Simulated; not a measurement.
# Al2Ru: tests of the settings, part 2 of 2

This session on Al2Ru sets out to test the mixing preconditioner, then sweep the SCF method.

DFT PBE, scalar-relativistic, plane waves, PAW. Earlier steps stand in the parts before.

## Step 7: What the mixing preconditioner changes

All start from plain superposed atomic densities.

```
mixing preconditioner  converged  SCF cycles  energy above the lowest (meV/atom)  CPU time
                 none        yes           8                                0.00      14 s
           kerker-dos        yes          10                                0.00      18 s
                 ldos        yes           8                                0.00      18 s
         local-kerker        yes           8                                0.00      15 s
```

The times were taken beside other jobs on the same host; read them as orders of magnitude.

Residual dr2 (eV) at cycles 1, 3, 5 and 9:

```
mixing preconditioner        1        3        5        9
                 none  4.1e+00  7.6e-01  3.4e-04     done
           kerker-dos  4.1e+00  4.2e-01  1.8e-01  2.2e-08
                 ldos  4.1e+00  5.7e-01  2.6e-03     done
         local-kerker  4.1e+00  9.1e-02  1.3e-04     done
```

## Step 8: SCF method set to broyden

Contents of input.yaml:

```yaml
crystal:
  lattice:
    - [-1.56042162, 1.56042162, 4.22180559]
    - [1.56042162, -1.56042162, 4.22180559]
    - [1.56042162, 1.56042162, -4.22180559]
  atoms:
    - { symbol: Al, position: [0.65920219, 0.65920219, 0.0] }
    - { symbol: Al, position: [0.34079781, 0.34079781, 0.0] }
    - { symbol: Ru, position: [0.0, 0.0, 0.0] }
basis:
  ecutwfc: 420
kpoints:
  mp_grid: { grid: [18, 18, 18] }
hamiltonian:
  xc: pbe
scf:
  occupations: { method: gaussian, width: 0.1 }
  mixing: { algorithm: broyden }
  max_iter: 120
  lower_state_search: "off"
  initial_density: { chi_scale: 0, normalization: atom }
output:
  forces: true
  stress: true
  eigenvalues: true
```

The run is started by

```sh
$ dft run input.yaml --threads 1 --pin off --max-ram 2560MiB --backend cpu --events-out ev --progress --plain --runs-dir out
```

The log of the run, shortened:

```text
Warning: RAYON_NUM_THREADS=1 ignored (pool sized by the plan → 1); use --threads N
[...]
Pseudopotentials: kind: paw
Pseudopotential: Al, paw, valence charge 3, recommended cutoff 420 eV (normal), Al.paw
Pseudopotential: Ru, paw, valence charge 16, recommended cutoff 420 eV (normal), Ru.paw
Functional definition: PBE
[...]
Crystal: 3 atoms, lattice volume = 41.119 Å³
Basis set: ecut = 420 eV, 795 PW (Γ), FFT grids on a1+a3, a2+a3, a3, exchange–correlation on 48×48×64 points (8 copies of the dense FFT grid, shifted against one another)
Bands: 15, of which v1, the nominal top of the filled ones, is band 11 counted from 1 (10 counted from 0)
Symmetry: 16 space group operations
Space group: I4/mmm (ITA 139), of the structure as read, at distance tolerance 3.5e-5 Å
k-points: 480 of 5832
[...]
SCF converged after 8 iterations
Stability not checked: this state was not tested for a lower state beside it, because the mixer in use, unlike msr1, does not test its closes by its own steps (another_mixer; see scf.mixing.algorithm and scf.lower_state_search)
Free energy (F): -6955.668310 eV
[...]
E sigma→0 (E₀):  -6955.667726 eV
Entropy (-TS):   -0.001168 eV (-0.389 meV/atom)
Fermi energy:    14.130635 eV
[...]
--- Forces (eV/Å), atoms counted from 1 ---
  atom   1  Al     0.00000000     0.00000000     0.05226149
  atom   2  Al     0.00000000     0.00000000    -0.05226149
  atom   3  Ru     0.00000000     0.00000000    -0.00000000
[...]
--- Stress (GPa, compression-positive) ---
        4.295455       0.000000       0.000000
        0.000000       4.295455       0.000000
       -0.000000       0.000000       3.392177
  P = ⅓ Tr σ = 3.9944 GPa (39.944 kbar)
--- Band table (eV; the first three rows and the last of 480) ---
  k-point 0: bands = ["-58.4785", "-28.4999", "-28.4999", "-28.4254", "3.2038", "8.6985", "10.3168", "12.1209", "12.1209", "12.1351", "13.1465", "16.5148", "18.7637", "20.2428", "20.2428"]
[...]
```

Wall time 15 s (1 thread of Intel Xeon at 2.70GHz, shared host); peak memory 0.52 GiB.

Read-out: -2318.5559 eV/atom at zero smearing, pressure 3.99 GPa, largest force 0.052 eV/Å and no gap on the mesh.

## Step 9: SCF method set to msr1

input.yaml: that of step 8 with these lines changed.

```diff
@@ -17,3 +17,3 @@
   occupations: { method: gaussian, width: 0.1 }
-  mixing: { algorithm: broyden }
+  mixing: { algorithm: msr1 }
   max_iter: 120
```

The run is started by

```sh
$ dft run input.yaml --threads 1 --pin off --max-ram 2560MiB --backend cpu --events-out ev --progress --plain --runs-dir out
```

The log of the run, shortened:

```text
Warning: RAYON_NUM_THREADS=1 ignored (pool sized by the plan → 1); use --threads N
[...]
Pseudopotentials: kind: paw
Pseudopotential: Al, paw, valence charge 3, recommended cutoff 420 eV (normal), Al.paw
Pseudopotential: Ru, paw, valence charge 16, recommended cutoff 420 eV (normal), Ru.paw
Functional definition: PBE
[...]
Crystal: 3 atoms, lattice volume = 41.119 Å³
Basis set: ecut = 420 eV, 795 PW (Γ), FFT grids on a1+a3, a2+a3, a3, exchange–correlation on 48×48×64 points (8 copies of the dense FFT grid, shifted against one another)
Bands: 15, of which v1, the nominal top of the filled ones, is band 11 counted from 1 (10 counted from 0)
Symmetry: 16 space group operations
Space group: I4/mmm (ITA 139), of the structure as read, at distance tolerance 3.5e-5 Å
k-points: 480 of 5832
[...]
SCF iter   1: F=—  HF=-6956.545275 eV  |F-HF|=—  |Δ(HF+E_count)|=         —  Δρ=9.59e-2  dr2=4.14e0  ethr=3.10e-3  ⟨swp⟩=5.1  Hψ=37692  notcnv=0
[...]
SCF iter   8: F=-6955.668310 eV  HF=-6955.668310 eV  |F-HF|=4.66e-9  |Δ(HF+E_count)|=   3.70e-8  Δρ=8.84e-6  dr2=1.46e-8  ethr=4.55e-10  ⟨swp⟩=4.9  Hψ=31959  notcnv=0
[...]
SCF converged after 8 iterations
Free energy (F): -6955.668310 eV
[...]
E sigma→0 (E₀):  -6955.667727 eV
Entropy (-TS):   -0.001167 eV (-0.389 meV/atom)
Fermi energy:    14.130709 eV
[...]
--- Forces (eV/Å), atoms counted from 1 ---
  atom   1  Al    -0.00000000     0.00000000     0.05241043
  atom   2  Al    -0.00000000     0.00000000    -0.05241043
  atom   3  Ru     0.00000000    -0.00000000     0.00000000
[...]
--- Stress (GPa, compression-positive) ---
        4.295382       0.000000       0.000000
        0.000000       4.295382       0.000000
        0.000000       0.000000       3.389450
  P = ⅓ Tr σ = 3.9934 GPa (39.934 kbar)
--- Band table (eV; the first three rows and the last of 480) ---
  k-point 0: bands = ["-58.4783", "-28.4996", "-28.4996", "-28.4253", "3.2037", "8.6985", "10.3170", "12.1210", "12.1210", "12.1351", "13.1467", "16.5148", "18.7636", "20.2429", "20.2429"]
[...]
```

It took 15 s on 1 thread of Intel Xeon at 2.70GHz, shared host; peak memory 0.52 GiB.

This run gives -2318.5559 eV/atom at zero smearing, pressure 3.99 GPa, largest force 0.052 eV/Å and no gap on the mesh.

## Step 10: SCF method: direct-min

input.yaml: that of step 9 with these lines changed.

```diff
@@ -17,6 +17,3 @@
   occupations: { method: gaussian, width: 0.1 }
-  mixing: { algorithm: msr1 }
-  max_iter: 120
-  lower_state_search: "off"
-  initial_density: { chi_scale: 0, normalization: atom }
+  algorithm: direct_min
 output:
```

The run is started by

```sh
$ dft run input.yaml --threads 1 --pin off --max-ram 2560MiB --backend cpu --events-out ev --progress --plain --runs-dir out
```

The log of the run, shortened:

```text
Warning: RAYON_NUM_THREADS=1 ignored (pool sized by the plan → 1); use --threads N
[...]
Pseudopotentials: kind: paw
Pseudopotential: Al, paw, valence charge 3, recommended cutoff 420 eV (normal), Al.paw
Pseudopotential: Ru, paw, valence charge 16, recommended cutoff 420 eV (normal), Ru.paw
Functional definition: PBE
[...]
Crystal: 3 atoms, lattice volume = 41.119 Å³
Basis set: ecut = 420 eV, 795 PW (Γ), FFT grids on a1+a3, a2+a3, a3, exchange–correlation on 48×48×64 points (8 copies of the dense FFT grid, shifted against one another)
Bands: 15, of which v1, the nominal top of the filled ones, is band 11 counted from 1 (10 counted from 0)
Symmetry: 16 space group operations
Space group: I4/mmm (ITA 139), of the structure as read, at distance tolerance 3.5e-5 Å
k-points: 480 of 5832
[...]
SCF converged after 5 iterations
Stability not checked: this state was not tested for a lower state beside it, because a direct minimisation reached the state, and no test of it is asked (direct_minimisation; see scf.lower_state_search)
Free energy (F): -6955.668310 eV
[...]
E sigma→0 (E₀):  -6955.667726 eV
Entropy (-TS):   -0.001167 eV (-0.389 meV/atom)
Fermi energy:    14.130663 eV
[...]
--- Forces (eV/Å), atoms counted from 1 ---
  atom   1  Al    -0.00000000    -0.00000000     0.05231067
  atom   2  Al     0.00000000    -0.00000000    -0.05231067
  atom   3  Ru    -0.00000000     0.00000000     0.00000000
[...]
--- Stress (GPa, compression-positive) ---
        4.294827      -0.000000       0.000000
       -0.000000       4.294827       0.000000
       -0.000000      -0.000000       3.390665
  P = ⅓ Tr σ = 3.9934 GPa (39.934 kbar)
--- Band table (eV; the first three rows and the last of 480) ---
  k-point 0: bands = ["-58.4785", "-28.4998", "-28.4998", "-28.4254", "3.2038", "8.6985", "10.3168", "12.1209", "12.1209", "12.1351", "13.1466", "16.5148", "18.7637", "20.2428", "20.2428"]
[...]
```

Wall time 42 s (1 thread of Intel Xeon at 2.70GHz, shared host); peak memory 0.89 GiB.

Read-out: -2318.5559 eV/atom at zero smearing, pressure 3.99 GPa, largest force 0.052 eV/Å and no gap on the mesh.

## Step 11: SCF method: davidson

input.yaml: that of step 10 with these lines changed.

```diff
@@ -17,3 +17,3 @@
   occupations: { method: gaussian, width: 0.1 }
-  algorithm: direct_min
+  eigensolver: { kind: davidson }
 output:
```

The run is started by

```sh
$ dft run input.yaml --threads 1 --pin off --max-ram 2560MiB --backend cpu --events-out ev --progress --plain --runs-dir out
```

The log of the run, shortened:

```text
Warning: RAYON_NUM_THREADS=1 ignored (pool sized by the plan → 1); use --threads N
[...]
Pseudopotentials: kind: paw
Pseudopotential: Al, paw, valence charge 3, recommended cutoff 420 eV (normal), Al.paw
Pseudopotential: Ru, paw, valence charge 16, recommended cutoff 420 eV (normal), Ru.paw
Functional definition: PBE
[...]
Crystal: 3 atoms, lattice volume = 41.119 Å³
Basis set: ecut = 420 eV, 795 PW (Γ), FFT grids on a1+a3, a2+a3, a3, exchange–correlation on 48×48×64 points (8 copies of the dense FFT grid, shifted against one another)
Bands: 15, of which v1, the nominal top of the filled ones, is band 11 counted from 1 (10 counted from 0)
Symmetry: 16 space group operations
Space group: I4/mmm (ITA 139), of the structure as read, at distance tolerance 3.5e-5 Å
k-points: 480 of 5832
[...]
SCF converged after 6 iterations
Free energy (F): -6955.668310 eV
[...]
E sigma→0 (E₀):  -6955.667726 eV
Entropy (-TS):   -0.001167 eV (-0.389 meV/atom)
Fermi energy:    14.130695 eV
[...]
--- Forces (eV/Å), atoms counted from 1 ---
  atom   1  Al     0.00000000     0.00000000     0.05238099
  atom   2  Al     0.00000000     0.00000000    -0.05238099
  atom   3  Ru    -0.00000000     0.00000000     0.00000000
[...]
--- Stress (GPa, compression-positive) ---
        4.295224       0.000000      -0.000000
        0.000000       4.295224      -0.000000
        0.000000       0.000000       3.390094
  P = ⅓ Tr σ = 3.9935 GPa (39.935 kbar)
--- Band table (eV; the first three rows and the last of 480) ---
  k-point 0: bands = ["-58.4784", "-28.4997", "-28.4997", "-28.4253", "3.2037", "8.6985", "10.3169", "12.1210", "12.1210", "12.1351", "13.1467", "16.5148", "18.7637", "20.2429", "20.2429"]
[...]
```

It took 17 s on 1 thread of Intel Xeon at 2.70GHz, shared host; peak memory 0.47 GiB.

Read-out: -2318.5559 eV/atom at zero smearing, pressure 3.99 GPa, largest force 0.052 eV/Å and no gap on the mesh.

## Step 12: Summary: the SCF method

Broyden and MSR1 are mixers and start from plain atomic densities here; direct minimisation and the Davidson eigensolver start from the program's default start, so the two pairs are not like for like.

```
SCF method  converged  SCF cycles  energy above the lowest (meV/atom)  CPU time
   broyden        yes           8                                0.00      15 s
      msr1        yes           8                                0.00      15 s
direct-min        yes           5                                0.00      42 s
  davidson        yes           6                                0.00      17 s
```

The times were taken beside other jobs on the same host; read them as orders of magnitude.

Residual dr2 (eV) at cycles 1, 3, 5 and 9:

```
SCF method        1        3        5     9
   broyden  4.1e+00  2.8e-01  4.0e-04  done
      msr1  4.1e+00  7.6e-01  3.4e-04  done
direct-min  1.8e-02  3.9e-05  3.0e-08  done
  davidson  1.8e-02  1.4e-04  9.3e-08  done
```

## Step 13: Outcome

What follows sums up all 2 parts.

| quantity | value |
| --- | --- |
| fewest cycles, mixing preconditioner | 8 with none, ldos and local-kerker |
| fewest cycles, SCF method | 5 with direct-min |

In words: For the mixing preconditioner, the fewest cycles, 8, come with none, ldos and local-kerker; the most, 10, with kerker-dos. All converged runs end on the same energy: here the setting changes the path, not the answer. For the SCF method, the fewest cycles, 5, come with direct-min; the most, 8, with broyden and msr1. The converged energies agree, as they must where the state is the same.
